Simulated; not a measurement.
# GaP2H (triplet): wB97M-V, B2PLYP, RPA-PBE over vertical spin and charge gaps and displaced geometries, cc-pVDZ

Aim: run GaP2H (triplet) with these functionals over vertical spin and charge gaps and displaced geometries, and hold them against the top wave-function level at the same points.

Program: an electronic-structure code, Gaussian basis. Level of theory: cc-pVDZ, all electrons in the functionals, frozen cores in the correlation of double hybrids and RPA. These are calculated values, not measurements.

Plan: wB97M-V, B2PLYP, RPA-PBE, at charge 0, triplet; charge 0, singlet; charge 0, quintet; charge 1, doublet; charge 1, quartet; displaced geometry v1; displaced geometry v2 (not every functional at every point).

34 further runs of the same task are left out: 5 for a known fault of the program, 19 that didn't finish, 10 set aside as unsound or not needed.

### Step 1. The system

The geometry is a PBE0/def2-TZVP stationary point (not a proven minimum). No spin-orbit coupling is included. The filled d shell of Ga may be among the frozen orbitals whatever the setting's name suggests; the logs give the count.

4 atoms, charge 0, spin multiplicity 3.

Atoms are counted from 1 here; the program's logs count them from 0.

Bond lengths: P1–Ga2 2.216 Å, Ga2–P3 2.180 Å, P3–H4 1.433 Å. Angles: P1–Ga2–P3 178.9°, Ga2–P3–H4 85.5°.

No dispersion term is added; wB97M-V holds VV10 nonlocal correlation.

The geometry shown and the zero of energy belong to the point charge 0, triplet. The yardstick, UCCSD(T), and other wave-function levels (R restricted, U unrestricted, valence and pair active spaces) come from earlier runs.

### Step 2. wB97M-V, charge 0, triplet

in.yaml reads:

```yaml
crystal:
  periodic: [false, false, false]
  atoms:
    - {symbol: P, position_ang: [-0.000018, -0.308452, 2.734017]}
    - {symbol: Ga, position_ang: [0.000037, -0.331123, 0.518198]}
    - {symbol: P, position_ang: [-0.000017, -0.395718, -1.660508]}
    - {symbol: H, position_ang: [-0.000002, 1.035293, -1.591708]}
basis:
  gaussian: {orbitals: cc-pVDZ}
magnetization: {spin_polarized: true, initial_magnetization: 2}
hamiltonian: {xc: {name: wB97M-V}}
output: {forces: true, orbitals: {seedname: orbitals}}
```

On the command line:

```sh
$ dft run in.yaml --threads 1 --pin off --events-out ev --progress --plain --max-ram 2393MiB
```

What it wrote, shortened:

```text
Functional definition: wB97M-V
  name "wB97M-V"
  cite "Mardirossian & Head-Gordon, J. Chem. Phys. 144, 214110 (2016) doi:10.1063/1.4952647"
  cite "Becke, J. Chem. Phys. 107, 8554 (1997) doi:10.1063/1.475007"
  cite "Vydrov & Van Voorhis, J. Chem. Phys. 133, 244103 (2010) doi:10.1063/1.3521275"
  # Of w^i u^j: cxij and so on, Table III.
[...]
  gx(w, u) = 1 - cx + cx01*u + cx10*w
  gss(w, u) = css00 + css04*u^4 + css10*w + css20*w^2 + css43*w^4*u^3
  gos(w, u) = cos00 + cos10*w + (cos20 + cos21*u)*w^2 + (cos60 + cos61*u)*w^6
[...]
      + integral(e_c_pw_mod_opposite_spin*gos(b97_w_opposite, b97_u_opposite)) + vv10(b, c)
753 factors; integrals over basis functions are off by at most 1.3e-3 eV
204 factors; integrals over basis functions are off by at most 6.1e-6 eV
[...]
mean field -70965.07790960 eV, -2607.9185113203 hartree, gradient 2.9e-5 eV, S^2 2.061278; 6 other end points of the search recorded, 0 dependent functions left out
[...]
reference -70965.07794627 eV, -2607.9185126678 hartree; 32, 30 occupied and 36, 38 virtual orbitals, 753 factors
Total energy: -70965.07794627 eV, -2607.9185126678 hartree
Atom 0 at    -0.000018    -0.308452     2.734017 Å, force     0.000018     0.010956     0.235734 eV/Å
Atom 1 at     0.000037    -0.331123     0.518198 Å, force    -0.000048    -0.020589    -0.509659 eV/Å
Atom 2 at    -0.000017    -0.395718    -1.660508 Å, force     0.000028    -0.201202     0.252857 eV/Å
Atom 3 at    -0.000002     1.035293    -1.591708 Å, force     0.000003     0.210835     0.021068 eV/Å
Dipole moment:     0.000014     0.082288     0.267398 e Å
```

Wall time 38 s (1 thread of Arm Neoverse V1, shared host); peak memory 0.35 GiB.

From the report: ⟨S²⟩ of the determinant 2.061 (pure triplet: 2.00).

### Step 3. wB97M-V, charge 0, quintet

in.yaml: that of step 2 with these lines changed.

```diff
@@ -9,3 +9,3 @@
   gaussian: {orbitals: cc-pVDZ}
-magnetization: {spin_polarized: true, initial_magnetization: 2}
+magnetization: {spin_polarized: true, initial_magnetization: 4}
 hamiltonian: {xc: {name: wB97M-V}}
```

Launched as before.

What it wrote, shortened:

```text
Functional definition: wB97M-V
  name "wB97M-V"
  cite "Mardirossian & Head-Gordon, J. Chem. Phys. 144, 214110 (2016) doi:10.1063/1.4952647"
  cite "Becke, J. Chem. Phys. 107, 8554 (1997) doi:10.1063/1.475007"
  cite "Vydrov & Van Voorhis, J. Chem. Phys. 133, 244103 (2010) doi:10.1063/1.3521275"
  # Of w^i u^j: cxij and so on, Table III.
[...]
  gx(w, u) = 1 - cx + cx01*u + cx10*w
  gss(w, u) = css00 + css04*u^4 + css10*w + css20*w^2 + css43*w^4*u^3
  gos(w, u) = cos00 + cos10*w + (cos20 + cos21*u)*w^2 + (cos60 + cos61*u)*w^6
[...]
      + integral(e_c_pw_mod_opposite_spin*gos(b97_w_opposite, b97_u_opposite)) + vv10(b, c)
753 factors; integrals over basis functions are off by at most 1.3e-3 eV
204 factors; integrals over basis functions are off by at most 6.1e-6 eV
[...]
mean field -70962.22103147 eV, -2607.8135229856 hartree, gradient 1.2e-5 eV, S^2 6.005083; 6 other end points of the search recorded, 0 dependent functions left out
[...]
reference -70962.22106721 eV, -2607.8135242991 hartree; 33, 29 occupied and 35, 39 virtual orbitals, 753 factors
Total energy: -70962.22106721 eV, -2607.8135242991 hartree
Atom 0 at    -0.000018    -0.308452     2.734017 Å, force    -0.000085    -0.527629     2.025761 eV/Å
Atom 1 at     0.000037    -0.331123     0.518198 Å, force     0.000167     0.822908     0.078317 eV/Å
Atom 2 at    -0.000017    -0.395718    -1.660508 Å, force    -0.000112    -0.308081    -1.610187 eV/Å
Atom 3 at    -0.000002     1.035293    -1.591708 Å, force     0.000029     0.012802    -0.493891 eV/Å
Dipole moment:    -0.000006    -0.015190    -0.019470 e Å
```

Wall time 47 s (1 thread of Arm Neoverse V1, shared host); peak memory 0.35 GiB.

From the report: ⟨S²⟩ of the determinant 6.005 (pure quintet: 6.00).

From charge 0, triplet: +2.857 eV.

### Step 4. wB97M-V, charge 1, doublet

in.yaml: that of step 3 with these lines changed.

```diff
@@ -9,4 +9,5 @@
   gaussian: {orbitals: cc-pVDZ}
-magnetization: {spin_polarized: true, initial_magnetization: 4}
+total_charge: 1
+magnetization: {spin_polarized: true, initial_magnetization: 1}
 hamiltonian: {xc: {name: wB97M-V}}
-output: {forces: true, orbitals: {seedname: orbitals}}
+output: {orbitals: {seedname: orbitals}}
```

Same command.

What it wrote, shortened:

```text
Functional definition: wB97M-V
  name "wB97M-V"
  cite "Mardirossian & Head-Gordon, J. Chem. Phys. 144, 214110 (2016) doi:10.1063/1.4952647"
  cite "Becke, J. Chem. Phys. 107, 8554 (1997) doi:10.1063/1.475007"
  cite "Vydrov & Van Voorhis, J. Chem. Phys. 133, 244103 (2010) doi:10.1063/1.3521275"
  # Of w^i u^j: cxij and so on, Table III.
[...]
  gx(w, u) = 1 - cx + cx01*u + cx10*w
  gss(w, u) = css00 + css04*u^4 + css10*w + css20*w^2 + css43*w^4*u^3
  gos(w, u) = cos00 + cos10*w + (cos20 + cos21*u)*w^2 + (cos60 + cos61*u)*w^6
[...]
      + integral(e_c_pw_mod_opposite_spin*gos(b97_w_opposite, b97_u_opposite)) + vv10(b, c)
753 factors; integrals over basis functions are off by at most 1.3e-3 eV
204 factors; integrals over basis functions are off by at most 6.1e-6 eV
[...]
mean field -70957.42943358 eV, -2607.6374350111 hartree, gradient 5.4e-5 eV, S^2 1.700948; 5 other end points of the search recorded, 0 dependent functions left out
reference -70957.42947118 eV, -2607.6374363925 hartree; 31, 30 occupied and 37, 38 virtual orbitals, 753 factors
Total energy: -70957.42947118 eV, -2607.6374363925 hartree
```

Run time: 88 s. Hardware: 1 thread of Arm Neoverse V1, shared host; peak memory 0.37 GiB.

From the report: ⟨S²⟩ of the determinant 1.701 (pure doublet: 0.75). The determinant is far from a pure spin state, so its energy mixes those of several spin states (harmless only where they are near-degenerate, as at dissociation).

From charge 0, triplet: +7.648 eV.

### Step 5. wB97M-V, charge 1, quartet

in.yaml: that of step 4 with these lines changed.

```diff
@@ -10,3 +10,3 @@
 total_charge: 1
-magnetization: {spin_polarized: true, initial_magnetization: 1}
+magnetization: {spin_polarized: true, initial_magnetization: 3}
 hamiltonian: {xc: {name: wB97M-V}}
```

Launched as before.

What it wrote, shortened:

```text
Functional definition: wB97M-V
  name "wB97M-V"
  cite "Mardirossian & Head-Gordon, J. Chem. Phys. 144, 214110 (2016) doi:10.1063/1.4952647"
  cite "Becke, J. Chem. Phys. 107, 8554 (1997) doi:10.1063/1.475007"
  cite "Vydrov & Van Voorhis, J. Chem. Phys. 133, 244103 (2010) doi:10.1063/1.3521275"
  # Of w^i u^j: cxij and so on, Table III.
[...]
  gx(w, u) = 1 - cx + cx01*u + cx10*w
  gss(w, u) = css00 + css04*u^4 + css10*w + css20*w^2 + css43*w^4*u^3
  gos(w, u) = cos00 + cos10*w + (cos20 + cos21*u)*w^2 + (cos60 + cos61*u)*w^6
[...]
      + integral(e_c_pw_mod_opposite_spin*gos(b97_w_opposite, b97_u_opposite)) + vv10(b, c)
753 factors; integrals over basis functions are off by at most 1.3e-3 eV
204 factors; integrals over basis functions are off by at most 6.1e-6 eV
[...]
mean field -70957.32356742 eV, -2607.6335445014 hartree, gradient 8.5e-5 eV, S^2 3.754215; 2 other end points of the search recorded, 0 dependent functions left out
reference -70957.32360471 eV, -2607.6335458717 hartree; 32, 29 occupied and 36, 39 virtual orbitals, 753 factors
Total energy: -70957.32360471 eV, -2607.6335458717 hartree
```

It took 24 s on 1 thread of Arm Neoverse V1, shared host; peak memory 0.33 GiB.

From the report: ⟨S²⟩ of the determinant 3.754 (pure quartet: 3.75).

From charge 0, triplet: +7.754 eV.

### Step 6. wB97M-V, displaced geometry v1

in.yaml reads:

```yaml
crystal:
  periodic: [false, false, false]
  atoms:
    - {symbol: P, position_ang: [0.002319, -0.310297, 2.756238]}
    - {symbol: Ga, position_ang: [0.001541, -0.349110, 0.529266]}
    - {symbol: P, position_ang: [0.049451, -0.354395, -1.692053]}
    - {symbol: H, position_ang: [-0.053311, 1.013802, -1.593451]}
basis:
  gaussian: {orbitals: cc-pVDZ}
magnetization: {spin_polarized: true, initial_magnetization: 2}
hamiltonian: {xc: {name: wB97M-V}}
output: {forces: true, orbitals: {seedname: orbitals}}
```

The command is unchanged.

What it wrote, shortened:

```text
Functional definition: wB97M-V
  name "wB97M-V"
  cite "Mardirossian & Head-Gordon, J. Chem. Phys. 144, 214110 (2016) doi:10.1063/1.4952647"
  cite "Becke, J. Chem. Phys. 107, 8554 (1997) doi:10.1063/1.475007"
  cite "Vydrov & Van Voorhis, J. Chem. Phys. 133, 244103 (2010) doi:10.1063/1.3521275"
  # Of w^i u^j: cxij and so on, Table III.
[...]
  gx(w, u) = 1 - cx + cx01*u + cx10*w
  gss(w, u) = css00 + css04*u^4 + css10*w + css20*w^2 + css43*w^4*u^3
  gos(w, u) = cos00 + cos10*w + (cos20 + cos21*u)*w^2 + (cos60 + cos61*u)*w^6
[...]
      + integral(e_c_pw_mod_opposite_spin*gos(b97_w_opposite, b97_u_opposite)) + vv10(b, c)
753 factors; integrals over basis functions are off by at most 1.2e-3 eV
204 factors; integrals over basis functions are off by at most 5.8e-6 eV
[...]
mean field -70965.00794251 eV, -2607.9159400773 hartree, gradient 1.7e-5 eV, S^2 2.073143; 6 other end points of the search recorded, 0 dependent functions left out
[...]
reference -70965.00797918 eV, -2607.9159414250 hartree; 32, 30 occupied and 36, 38 virtual orbitals, 753 factors
Total energy: -70965.00797918 eV, -2607.9159414250 hartree
Atom 0 at     0.002319    -0.310297     2.756238 Å, force    -0.009224    -0.013003    -0.046472 eV/Å
Atom 1 at     0.001541    -0.349110     0.529266 Å, force     0.035706     0.012347    -0.715237 eV/Å
Atom 2 at     0.049451    -0.354395    -1.692053 Å, force     0.088741    -1.535850     0.668946 eV/Å
Atom 3 at    -0.053311     1.013802    -1.593451 Å, force    -0.115223     1.536506     0.092762 eV/Å
Dipole moment:    -0.013687     0.077557     0.216058 e Å
```

Run time: 46 s. Hardware: 1 thread of Arm Neoverse V1, shared host; peak memory 0.35 GiB.

From the report: ⟨S²⟩ of the determinant 2.073 (pure triplet: 2.00).

From charge 0, triplet: +0.070 eV.

### Step 7. wB97M-V, displaced geometry v2

in.yaml reads:

```yaml
crystal:
  periodic: [false, false, false]
  atoms:
    - {symbol: P, position_ang: [0.064550, -0.284703, 2.724859]}
    - {symbol: Ga, position_ang: [-0.100269, -0.299000, 0.520633]}
    - {symbol: P, position_ang: [-0.023702, -0.396019, -1.666253]}
    - {symbol: H, position_ang: [0.059421, 0.979722, -1.579239]}
basis:
  gaussian: {orbitals: cc-pVDZ}
magnetization: {spin_polarized: true, initial_magnetization: 2}
hamiltonian: {xc: {name: wB97M-V}}
output: {forces: true, orbitals: {seedname: orbitals}}
```

Same command.

What it wrote, shortened:

```text
Functional definition: wB97M-V
  name "wB97M-V"
  cite "Mardirossian & Head-Gordon, J. Chem. Phys. 144, 214110 (2016) doi:10.1063/1.4952647"
  cite "Becke, J. Chem. Phys. 107, 8554 (1997) doi:10.1063/1.475007"
  cite "Vydrov & Van Voorhis, J. Chem. Phys. 133, 244103 (2010) doi:10.1063/1.3521275"
  # Of w^i u^j: cxij and so on, Table III.
[...]
  gx(w, u) = 1 - cx + cx01*u + cx10*w
  gss(w, u) = css00 + css04*u^4 + css10*w + css20*w^2 + css43*w^4*u^3
  gos(w, u) = cos00 + cos10*w + (cos20 + cos21*u)*w^2 + (cos60 + cos61*u)*w^6
[...]
      + integral(e_c_pw_mod_opposite_spin*gos(b97_w_opposite, b97_u_opposite)) + vv10(b, c)
753 factors; integrals over basis functions are off by at most 1.2e-3 eV
204 factors; integrals over basis functions are off by at most 5.6e-6 eV
[...]
mean field -70965.02324606 eV, -2607.9165024722 hartree, gradient 4.0e-6 eV, S^2 2.066515; 6 other end points of the search recorded, 0 dependent functions left out
[...]
reference -70965.02328269 eV, -2607.9165038185 hartree; 32, 30 occupied and 36, 38 virtual orbitals, 753 factors
Total energy: -70965.02328269 eV, -2607.9165038185 hartree
Atom 0 at     0.064550    -0.284703     2.724859 Å, force    -0.031383     0.030428     0.250391 eV/Å
Atom 1 at    -0.100269    -0.299000     0.520633 Å, force     0.090552    -0.136315    -0.609509 eV/Å
Atom 2 at    -0.023702    -0.396019    -1.666253 Å, force    -0.151825    -1.333421     0.364928 eV/Å
Atom 3 at     0.059421     0.979722    -1.579239 Å, force     0.092656     1.439309    -0.005811 eV/Å
Dipole moment:    -0.018146     0.101184     0.231373 e Å
```

It took 53 s on 1 thread of Arm Neoverse V1, shared host; peak memory 0.33 GiB.

From the report: ⟨S²⟩ of the determinant 2.067 (pure triplet: 2.00).

From charge 0, triplet: +0.055 eV.

### Step 8. B2PLYP, charge 0, triplet

in.yaml reads:

```yaml
crystal:
  periodic: [false, false, false]
  atoms:
    - {symbol: P, position_ang: [-0.000018, -0.308452, 2.734017]}
    - {symbol: Ga, position_ang: [0.000037, -0.331123, 0.518198]}
    - {symbol: P, position_ang: [-0.000017, -0.395718, -1.660508]}
    - {symbol: H, position_ang: [-0.000002, 1.035293, -1.591708]}
basis:
  gaussian: {orbitals: cc-pVDZ}
magnetization: {spin_polarized: true, initial_magnetization: 2}
hamiltonian: {xc: {name: B2PLYP}}
correlation: {electrons: outside_noble_gas}
```

Same command.

What it wrote, shortened:

```text
Functional definition: B2PLYP
  name "B2PLYP"
  cite "Grimme, J. Chem. Phys. 124, 034108 (2006) doi:10.1063/1.2148954"
  cite "Becke, Phys. Rev. A 38, 3098 (1988) doi:10.1103/PhysRevA.38.3098"
  cite "Lee, Yang & Parr, Phys. Rev. B 37, 785 (1988) doi:10.1103/PhysRevB.37.785"
[...]
753 factors; integrals over basis functions are off by at most 1.3e-3 eV
[...]
mean field -70948.28404054 eV, -2607.3013480156 hartree, gradient 6.0e-6 eV, S^2 2.112314; 6 other end points of the search recorded, 0 dependent functions left out
24 core orbitals not correlated: weight in the atoms' cores, before any rotation towards them, 0.992 or more for the frozen orbitals, at most 0.009 for the correlated occupied ones
reference -70948.28418474 eV, -2607.3013533149 hartree; 8, 6 occupied and 36, 38 virtual orbitals, 753 factors
second order -8.71604953 eV of doubles, -0.00000000 eV of singles
Total energy: -70950.63751811 eV, -2607.3878367212 hartree
```

Wall time 15 s (1 thread of Arm Neoverse V1, shared host).

From the report: ⟨S²⟩ of the determinant 2.112 (pure triplet: 2.00).

### Step 9. B2PLYP, charge 0, singlet

in.yaml: that of step 8 with these lines changed.

```diff
@@ -9,3 +9,3 @@
   gaussian: {orbitals: cc-pVDZ}
-magnetization: {spin_polarized: true, initial_magnetization: 2}
+magnetization: {spin_polarized: true, initial_magnetization: 0}
 hamiltonian: {xc: {name: B2PLYP}}
```

Launched as before.

What it wrote, shortened:

```text
Functional definition: B2PLYP
  name "B2PLYP"
  cite "Grimme, J. Chem. Phys. 124, 034108 (2006) doi:10.1063/1.2148954"
  cite "Becke, Phys. Rev. A 38, 3098 (1988) doi:10.1103/PhysRevA.38.3098"
  cite "Lee, Yang & Parr, Phys. Rev. B 37, 785 (1988) doi:10.1103/PhysRevB.37.785"
[...]
753 factors; integrals over basis functions are off by at most 1.3e-3 eV
[...]
mean field -70948.05989284 eV, -2607.2931107395 hartree, gradient 2.3e-6 eV, S^2 1.101428; 12 other end points of the search recorded, 0 dependent functions left out
24 core orbitals not correlated: weight in the atoms' cores, before any rotation towards them, 0.993 or more for the frozen orbitals, at most 0.006 for the correlated occupied ones
reference -70948.06003672 eV, -2607.2931160271 hartree; 7, 7 occupied and 37, 37 virtual orbitals, 753 factors
second order -8.75210009 eV of doubles, -0.00000000 eV of singles
Total energy: -70950.42310374 eV, -2607.3799571385 hartree
```

Wall time 38 s (1 thread of Arm Neoverse V1, shared host).

From the report: ⟨S²⟩ of the determinant 1.101 (pure singlet: 0.00). The determinant is far from a pure spin state, so its energy mixes those of several spin states (harmless only where they are near-degenerate, as at dissociation).

From charge 0, triplet: +0.214 eV.

### Step 10. B2PLYP, charge 0, quintet

in.yaml: that of step 9 with these lines changed.

```diff
@@ -9,3 +9,3 @@
   gaussian: {orbitals: cc-pVDZ}
-magnetization: {spin_polarized: true, initial_magnetization: 0}
+magnetization: {spin_polarized: true, initial_magnetization: 4}
 hamiltonian: {xc: {name: B2PLYP}}
```

The command is unchanged.

What it wrote, shortened:

```text
Functional definition: B2PLYP
  name "B2PLYP"
  cite "Grimme, J. Chem. Phys. 124, 034108 (2006) doi:10.1063/1.2148954"
  cite "Becke, Phys. Rev. A 38, 3098 (1988) doi:10.1103/PhysRevA.38.3098"
  cite "Lee, Yang & Parr, Phys. Rev. B 37, 785 (1988) doi:10.1103/PhysRevB.37.785"
[...]
753 factors; integrals over basis functions are off by at most 1.3e-3 eV
[...]
mean field -70945.65036299 eV, -2607.2045621510 hartree, gradient 2.0e-6 eV, S^2 6.015812; 6 other end points of the search recorded, 0 dependent functions left out
24 core orbitals not correlated: weight in the atoms' cores, before any rotation towards them, 0.988 or more for the frozen orbitals, at most 0.010 for the correlated occupied ones
reference -70945.65050946 eV, -2607.2045675334 hartree; 9, 5 occupied and 35, 39 virtual orbitals, 753 factors
second order -7.38871617 eV of doubles, -0.00000000 eV of singles
Total energy: -70947.64546282 eV, -2607.2778807174 hartree
```

Run time: 13 s. Hardware: 1 thread of Arm Neoverse V1, shared host.

From the report: ⟨S²⟩ of the determinant 6.016 (pure quintet: 6.00).

From charge 0, triplet: +2.992 eV.

### Step 11. B2PLYP, charge 1, doublet

in.yaml: that of step 10 with these lines changed.

```diff
@@ -9,3 +9,4 @@
   gaussian: {orbitals: cc-pVDZ}
-magnetization: {spin_polarized: true, initial_magnetization: 4}
+total_charge: 1
+magnetization: {spin_polarized: true, initial_magnetization: 1}
 hamiltonian: {xc: {name: B2PLYP}}
```

Same command.

What it wrote, shortened:

```text
Functional definition: B2PLYP
  name "B2PLYP"
  cite "Grimme, J. Chem. Phys. 124, 034108 (2006) doi:10.1063/1.2148954"
  cite "Becke, Phys. Rev. A 38, 3098 (1988) doi:10.1103/PhysRevA.38.3098"
  cite "Lee, Yang & Parr, Phys. Rev. B 37, 785 (1988) doi:10.1103/PhysRevB.37.785"
[...]
753 factors; integrals over basis functions are off by at most 1.3e-3 eV
[...]
mean field -70940.98818730 eV, -2607.0332303544 hartree, gradient 2.0e-6 eV, S^2 1.723357; 7 other end points of the search recorded, 0 dependent functions left out
24 core orbitals not correlated: weight in the atoms' cores, before any rotation towards them, 0.991 or more for the frozen orbitals, at most 0.007 for the correlated occupied ones
reference -70940.98833217 eV, -2607.0332356782 hartree; 7, 6 occupied and 37, 38 virtual orbitals, 753 factors
second order -7.28688699 eV of doubles, -0.00000000 eV of singles
Total energy: -70942.95579165 eV, -2607.1055384808 hartree
```

It took 38 s on 1 thread of Arm Neoverse V1, shared host.

From the report: ⟨S²⟩ of the determinant 1.723 (pure doublet: 0.75). The determinant is far from a pure spin state, so its energy mixes those of several spin states (harmless only where they are near-degenerate, as at dissociation).

From charge 0, triplet: +7.682 eV.

### Step 12. B2PLYP, charge 1, quartet

in.yaml: that of step 11 with these lines changed.

```diff
@@ -10,3 +10,3 @@
 total_charge: 1
-magnetization: {spin_polarized: true, initial_magnetization: 1}
+magnetization: {spin_polarized: true, initial_magnetization: 3}
 hamiltonian: {xc: {name: B2PLYP}}
```

The command is unchanged.

What it wrote, shortened:

```text
Functional definition: B2PLYP
  name "B2PLYP"
  cite "Grimme, J. Chem. Phys. 124, 034108 (2006) doi:10.1063/1.2148954"
  cite "Becke, Phys. Rev. A 38, 3098 (1988) doi:10.1103/PhysRevA.38.3098"
  cite "Lee, Yang & Parr, Phys. Rev. B 37, 785 (1988) doi:10.1103/PhysRevB.37.785"
[...]
753 factors; integrals over basis functions are off by at most 1.3e-3 eV
[...]
mean field -70940.91097277 eV, -2607.0303927726 hartree, gradient 2.2e-6 eV, S^2 3.762388; 2 other end points of the search recorded, 0 dependent functions left out
24 core orbitals not correlated: weight in the atoms' cores, before any rotation towards them, 0.989 or more for the frozen orbitals, at most 0.008 for the correlated occupied ones
reference -70940.91111920 eV, -2607.0303981540 hartree; 8, 5 occupied and 36, 39 virtual orbitals, 753 factors
second order -7.19627593 eV of doubles, -0.00000000 eV of singles
Total energy: -70942.85411370 eV, -2607.1018018849 hartree
```

Wall time 6 s (1 thread of Arm Neoverse V1, shared host).

From the report: ⟨S²⟩ of the determinant 3.762 (pure quartet: 3.75).

From charge 0, triplet: +7.783 eV.

[end of part 1 of 2]
